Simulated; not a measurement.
# C8H16O: single points with varied inputs, part 2 of 2

Gaussian basis; the settings change from run to run.

## (7) SVWN5/6-31G*

Set apart from the defaults: coordinates scaled by 1.12, high accuracy.

File in.yaml:

```yaml
crystal:
  periodic: [false, false, false]
  atoms:
    - {symbol: C, position_ang: [-2.107881, -3.228406, -2.051079]}
    - {symbol: C, position_ang: [-0.812934, -2.377411, -1.349836]}
    - {symbol: C, position_ang: [-1.203630, -0.764413, -0.972761]}
    - {symbol: C, position_ang: [0.084090, 0.095229, -0.266083]}
    - {symbol: C, position_ang: [-0.321154, 1.705732, 0.109920]}
    - {symbol: C, position_ang: [0.961024, 2.646690, 0.726843]}
    - {symbol: C, position_ang: [1.537689, 2.151043, 2.257909]}
    - {symbol: C, position_ang: [2.528911, 0.795418, 2.226761]}
    - {symbol: O, position_ang: [2.505218, -0.202328, 3.127581]}
    - {symbol: H, position_ang: [-1.799545, -4.383125, -2.312430]}
    - {symbol: H, position_ang: [-2.473980, -2.696253, -3.092019]}
    - {symbol: H, position_ang: [-3.072511, -3.262821, -1.296874]}
    - {symbol: H, position_ang: [0.150566, -2.391171, -2.110814]}
    - {symbol: H, position_ang: [-0.444941, -2.951536, -0.329226]}
    - {symbol: H, position_ang: [-2.167882, -0.748227, -0.210888]}
    - {symbol: H, position_ang: [-1.570106, -0.184758, -1.992862]}
    - {symbol: H, position_ang: [1.046134, 0.085381, -1.031498]}
    - {symbol: H, position_ang: [0.444317, -0.500254, 0.744324]}
    - {symbol: H, position_ang: [-0.750663, 2.250974, -0.902543]}
    - {symbol: H, position_ang: [-1.248520, 1.713046, 0.915832]}
    - {symbol: H, position_ang: [0.591830, 3.811196, 0.812890]}
    - {symbol: H, position_ang: [1.893337, 2.647647, -0.074368]}
    - {symbol: H, position_ang: [2.243449, 3.046844, 2.721769]}
    - {symbol: H, position_ang: [0.629457, 1.959392, 3.056172]}
    - {symbol: H, position_ang: [3.357745, 0.782126, 1.293247]}
basis:
  gaussian: {orbitals: "6-31G*"}
hamiltonian: {xc: {name: SVWN5}}
accuracy: high
output: {forces: true}
```

Run with:

```bash
> dft run in.yaml --threads 4 --pin off --events-out ev --progress --plain --max-ram 41984MiB --backend cpu
```

Output:

```text
Functional definition: SVWN5
  name "SVWN5"
  cite "Dirac, Proc. Camb. Phil. Soc. 26, 376 (1930) doi:10.1017/S0305004100016108"
  cite "Slater, Phys. Rev. 81, 385 (1951) doi:10.1103/PhysRev.81.385"
  cite "Vosko, Wilk & Nusair, Can. J. Phys. 58, 1200 (1980) doi:10.1139/p80-159"
  exchange = slater_x
  correlation = vwn5_c
4219 factors; integrals over basis functions are off by at most 6.6e-8 eV
mean field evaluation 1: about -10486.8783 eV, gradient 7.9e1 eV
mean field evaluation 2: about -10428.8718 eV, gradient 1.7e2 eV
mean field evaluation 4: about -10502.2110 eV, gradient 9.5e0 eV
mean field evaluation 8: about -10502.4004 eV, gradient 6.3e-1 eV
mean field evaluation 16: about -10502.3580 eV, gradient 4.8e-4 eV
mean field -10502.35795939 eV, -385.9545362538 hartree, gradient 2.6e-8 eV, S^2 0.000000; 0 other end points of the search recorded, 0 dependent functions left out
the calculation of the forces begins
reference -10502.35796329 eV, -385.9545363971 hartree; 36, 36 occupied and 131, 131 virtual orbitals, 4219 factors
Total energy: -10502.35796329 eV, -385.9545363971 hartree
Atom 0 at    -2.107881    -3.228406    -2.051079 Å, force     0.168080     0.328290     0.163008 eV/Å
Atom 1 at    -0.812934    -2.377411    -1.349836 Å, force    -0.179433     0.187894    -0.002232 eV/Å
Atom 2 at    -1.203630    -0.764413    -0.972761 Å, force     0.095707    -0.055818     0.019191 eV/Å
Atom 3 at     0.084090     0.095229    -0.266083 Å, force    -0.143902     0.011198    -0.060370 eV/Å
Atom 4 at    -0.321154     1.705732     0.109920 Å, force     0.115646    -0.216542     0.061556 eV/Å
Atom 5 at     0.961024     2.646690     0.726843 Å, force    -0.021900    -0.375048     0.024137 eV/Å
Atom 6 at     1.537689     2.151043     2.257909 Å, force     0.235837    -0.287599    -0.069527 eV/Å
Atom 7 at     2.528911     0.795418     2.226761 Å, force    -0.460810    -3.038564     3.078728 eV/Å
Atom 8 at     2.505218    -0.202328     3.127581 Å, force     0.003595     5.992828    -5.303028 eV/Å
Atom 9 at    -1.799545    -4.383125    -2.312430 Å, force    -0.588648     2.688784     0.651569 eV/Å
Atom 10 at    -2.473980    -2.696253    -3.092019 Å, force     0.914365    -1.146899     2.410315 eV/Å
Atom 11 at    -3.072511    -3.262821    -1.296874 Å, force     2.273780     0.139631    -1.665922 eV/Å
Atom 12 at     0.150566    -2.391171    -2.110814 Å, force    -2.249583     0.086676     1.661466 eV/Å
Atom 13 at    -0.444941    -2.951536    -0.329226 Å, force    -0.933131     1.328732    -2.280582 eV/Å
Atom 14 at    -2.167882    -0.748227    -0.210888 Å, force     2.234480    -0.085277    -1.657376 eV/Å
Atom 15 at    -1.570106    -0.184758    -1.992862 Å, force     0.915449    -1.323122     2.264205 eV/Å
Atom 16 at     1.046134     0.085381    -1.031498 Å, force    -2.217114     0.077254     1.667763 eV/Å
Atom 17 at     0.444317    -0.500254     0.744324 Å, force    -0.834266     1.398468    -2.174961 eV/Å
Atom 18 at    -0.750663     2.250974    -0.902543 Å, force     1.077010    -1.226998     2.248813 eV/Å
Atom 19 at    -1.248520     1.713046     0.915832 Å, force     2.169174    -0.066941    -1.753279 eV/Å
Atom 20 at     0.591830     3.811196     0.812890 Å, force     0.772143    -2.690618    -0.092630 eV/Å
Atom 21 at     1.893337     2.647647    -0.074368 Å, force    -2.077925    -0.130316     1.836786 eV/Å
Atom 22 at     2.243449     3.046844     2.721769 Å, force    -1.533404    -1.973570    -1.120203 eV/Å
Atom 23 at     0.629457     1.959392     3.056172 Å, force     2.071560     0.342083    -1.896158 eV/Å
Atom 24 at     3.357745     0.782126     1.293247 Å, force    -1.806711     0.035475     1.988733 eV/Å
Dipole moment:    -0.128790     0.469221    -0.374731 e Å
```

It took 7 s on 4 threads of AMD EPYC 7R13, shared host.

Largest force 8.002 eV/Å, dipole 2.95 D.

## (8) B2PLYP/def2-SVP

Set apart from the defaults: charge +1, multiplicity 2, finite nuclei, a point charge of -1.00 e beside it, high accuracy.

File in.yaml:

```yaml
crystal:
  periodic: [false, false, false]
  atoms:
    - {symbol: C, position_ang: [-1.882037, -2.882506, -1.831320]}
    - {symbol: C, position_ang: [-0.725834, -2.122689, -1.205211]}
    - {symbol: C, position_ang: [-1.074669, -0.682512, -0.868536]}
    - {symbol: C, position_ang: [0.075080, 0.085026, -0.237574]}
    - {symbol: C, position_ang: [-0.286745, 1.522975, 0.098143]}
    - {symbol: C, position_ang: [0.858057, 2.363116, 0.648967]}
    - {symbol: C, position_ang: [1.372937, 1.920574, 2.015991]}
    - {symbol: C, position_ang: [2.257956, 0.710195, 1.988180]}
    - {symbol: O, position_ang: [2.236802, -0.180650, 2.792483]}
    - {symbol: H, position_ang: [-1.606737, -3.913504, -2.064670]}
    - {symbol: H, position_ang: [-2.208911, -2.407369, -2.760732]}
    - {symbol: H, position_ang: [-2.743313, -2.913233, -1.157923]}
    - {symbol: H, position_ang: [0.134434, -2.134974, -1.884655]}
    - {symbol: H, position_ang: [-0.397269, -2.635300, -0.293952]}
    - {symbol: H, position_ang: [-1.935609, -0.668060, -0.188293]}
    - {symbol: H, position_ang: [-1.401881, -0.164963, -1.779341]}
    - {symbol: H, position_ang: [0.934048, 0.076233, -0.920980]}
    - {symbol: H, position_ang: [0.396712, -0.446656, 0.664575]}
    - {symbol: H, position_ang: [-0.670235, 2.009798, -0.805842]}
    - {symbol: H, position_ang: [-1.114750, 1.529506, 0.817707]}
    - {symbol: H, position_ang: [0.528419, 3.402853, 0.725795]}
    - {symbol: H, position_ang: [1.690480, 2.363971, -0.066400]}
    - {symbol: H, position_ang: [2.003079, 2.720396, 2.430151]}
    - {symbol: H, position_ang: [0.562015, 1.749457, 2.728725]}
    - {symbol: H, position_ang: [2.997987, 0.698327, 1.154685]}
basis:
  gaussian: {orbitals: def2-SVP, nuclear_model: gaussian, point_charges: [{charge: -1.00, position_ang: [5.953, 0.723, 0.076]}]}
total_charge: 1
magnetization: {spin_polarized: true, initial_magnetization: 1}
hamiltonian: {xc: {name: B2PLYP}}
accuracy: high
```

Launched as before.

Output, cut to the lines that bear on the results:

```text
Functional definition: B2PLYP
  name "B2PLYP"
  cite "Grimme, J. Chem. Phys. 124, 034108 (2006) doi:10.1063/1.2148954"
  cite "Becke, Phys. Rev. A 38, 3098 (1988) doi:10.1103/PhysRevA.38.3098"
  cite "Lee, Yang & Parr, Phys. Rev. B 37, 785 (1988) doi:10.1103/PhysRevB.37.785"
[...]
5277 factors; integrals over basis functions are off by at most 6.9e-8 eV
[...]
mean field -10566.80750659 eV, -388.3230134278 hartree, gradient 7.8e-8 eV, S^2 0.763201; 0 other end points of the search recorded, 0 dependent functions left out
9 core orbitals not correlated: weight in the atoms' cores, before any rotation towards them, 1.000 or more for the frozen orbitals, at most 0.000 for the correlated occupied ones
reference -10566.80754351 eV, -388.3230147847 hartree; 27, 26 occupied and 170, 171 virtual orbitals, 5277 factors
second order -42.39405406 eV of doubles, -0.00000000 eV of singles
Total energy: -10578.25393811 eV, -388.7436620274 hartree
```

Run time: 25 s. Hardware: 4 threads of AMD EPYC 7R13, shared host; peak memory 2 GiB.

⟨S²⟩ 0.763.

## (9) r2SCAN/def2-TZVP

This run has multiplicity 3, D3(BJ) with three-body dispersion, high accuracy, the search for lower states set to off.

Edit in.yaml of step 8 so:

```diff
@@ -29,6 +29,6 @@
 basis:
-  gaussian: {orbitals: def2-SVP, nuclear_model: gaussian, point_charges: [{charge: -1.00, position_ang: [5.953, 0.723, 0.076]}]}
-total_charge: 1
-magnetization: {spin_polarized: true, initial_magnetization: 1}
-hamiltonian: {xc: {name: B2PLYP}}
+  gaussian: {orbitals: def2-TZVP}
+magnetization: {spin_polarized: true, initial_magnetization: 2}
+hamiltonian: {xc: {name: r2SCAN}, dispersion: d3bjatm}
 accuracy: high
+scf: {lower_state_search: off}
```

Run with:

```bash
> dft run in.yaml --threads 4 --pin off --events-out ev --progress --plain --max-ram 41984MiB --backend cuda --devices 0, --max-vram 37GiB
```

Output, cut to the lines that bear on the results:

```text
Functional definition: r2SCAN
  name "r2SCAN"
  cite "Furness, Kaplan, Ning, Perdew & Sun, J. Phys. Chem. Lett. 11, 8208 (2020) doi:10.1021/acs.jpclett.0c02405"
  cite "Furness, Kaplan, Ning, Perdew & Sun, J. Phys. Chem. Lett. 11, 9248 (2020) doi:10.1021/acs.jpclett.0c03077"
  parent r2scan
[...]
7204 factors; integrals over basis functions are off by at most 1.6e-7 eV
[...]
mean field -10598.35398061 eV, -389.4823249650 hartree, gradient 5.7e-8 eV, S^2 2.009094; 0 other end points of the search recorded, 0 dependent functions left out
reference -10598.35398482 eV, -389.4823251197 hartree; 37, 35 occupied and 338, 340 virtual orbitals, 7204 factors
Total energy: -10598.53239102 eV, -389.4888814266 hartree
Checks for a lower state left out: stability, starts, cluster_reference, orbital_swaps, neighbouring_geometries, increment
```

Run time: 15 s. Hardware: 1 × H100 (card shared with other runs) with 4 threads of AMD EPYC 7R13, shared host; peak host memory 1.7 GiB.

⟨S²⟩ 2.009.

## (10) wB97X-V/def2-SVPD

This run has charge +1, multiplicity 2.

Edit in.yaml of step 9 so:

```diff
@@ -29,6 +29,5 @@
 basis:
-  gaussian: {orbitals: def2-TZVP}
-magnetization: {spin_polarized: true, initial_magnetization: 2}
-hamiltonian: {xc: {name: r2SCAN}, dispersion: d3bjatm}
-accuracy: high
-scf: {lower_state_search: off}
+  gaussian: {orbitals: def2-SVPD}
+total_charge: 1
+magnetization: {spin_polarized: true, initial_magnetization: 1}
+hamiltonian: {xc: {name: wB97X-V}}
```

The command is unchanged.

Output, cut to the lines that bear on the results:

```text
Functional definition: wB97X-V
  name "wB97X-V"
  cite "Mardirossian & Head-Gordon, Phys. Chem. Chem. Phys. 16, 9904 (2014) doi:10.1039/C3CP54374A"
  cite "Becke, J. Chem. Phys. 107, 8554 (1997) doi:10.1063/1.475007"
  cite "Vydrov & Van Voorhis, J. Chem. Phys. 133, 244103 (2010) doi:10.1063/1.3521275"
[...]
      + integral(e_c_pw_opposite_spin*poly(b97_u_opposite, cos0, cos1)) + vv10(b, c)
2561 factors; their error is unknown
994 factors; integrals over basis functions are off by at most 1.2e-5 eV
[...]
mean field -10584.73102958 eV, -388.9816907486 hartree, gradient 5.7e-5 eV, S^2 0.757647; 0 other end points of the search recorded, 0 dependent functions left out
reference -10584.73102630 eV, -388.9816906282 hartree; 36, 35 occupied and 275, 276 virtual orbitals, 2561 factors
Total energy: -10584.73102630 eV, -388.9816906282 hartree
```

Run time: 10 s. Hardware: 1 × H100 (card shared with other runs) with 4 threads of AMD EPYC 7R13, shared host.

⟨S²⟩ 0.758.

## (11) All runs side by side

| level | charge | multiplicity | geometry | functions | energy (eV) | time |
| --- | --- | --- | --- | --- | --- | --- |
| wB97X/def2-mTZVPP | 0 | 1 | shaken | 256 | -10604.820 | 7 s |
| B3LYP/def2-TZVPP | 0 | 1 | relaxed | 503 | -10608.893 | 15 s |
| RPA/def2-SVP | 0 | 1 | scaled | 206 | -10560.990 | 11 s |
| wB97M-V/6-31G | 0 | 1 | relaxed | 113 | -10595.924 | 8.5 s |
| SPW92/aug-cc-pVDZ | -1 | 2 | relaxed, point charge | 351 | -10510.829 | 17 s |
| SVWN5/6-31G* | 0 | 1 | scaled | 167 | -10502.358 | 7 s |
| B2PLYP/def2-SVP | 1 | 2 | relaxed, point charge | 206 | -10578.254 | 25 s |
| r2SCAN/def2-TZVP | 0 | 3 | relaxed | 375 | -10598.532 | 15 s |
| wB97X-V/def2-SVPD | 1 | 2 | relaxed | 311 | -10584.731 | 10 s |

## (12) Results

The summary covers parts 1 to 2.

| quantity | value |
| --- | --- |
| runs | 9 |
| quickest | SVWN5/6-31G*, 7 s |
| slowest | B2PLYP/def2-SVP, 25 s |
| spread of total energies, same state and geometry | 13.0 eV |
| dipole, same state and geometry | 2.85 to 2.88 D |

In words: Run time spans a factor of 4, from SVWN5/6-31G* to B2PLYP/def2-SVP. The jobs differ in tasks and options as well as level. Total energies at one charge and spin differ by 13 eV between levels, so only differences within one level mean anything. At the PBE0-D4/def2-TZVP geometry and in the same state, runs without warnings or point charges leave forces up to 2.85 eV/Å (wB97M-V/6-31G), against 8.0 eV/Å where the atoms were moved.
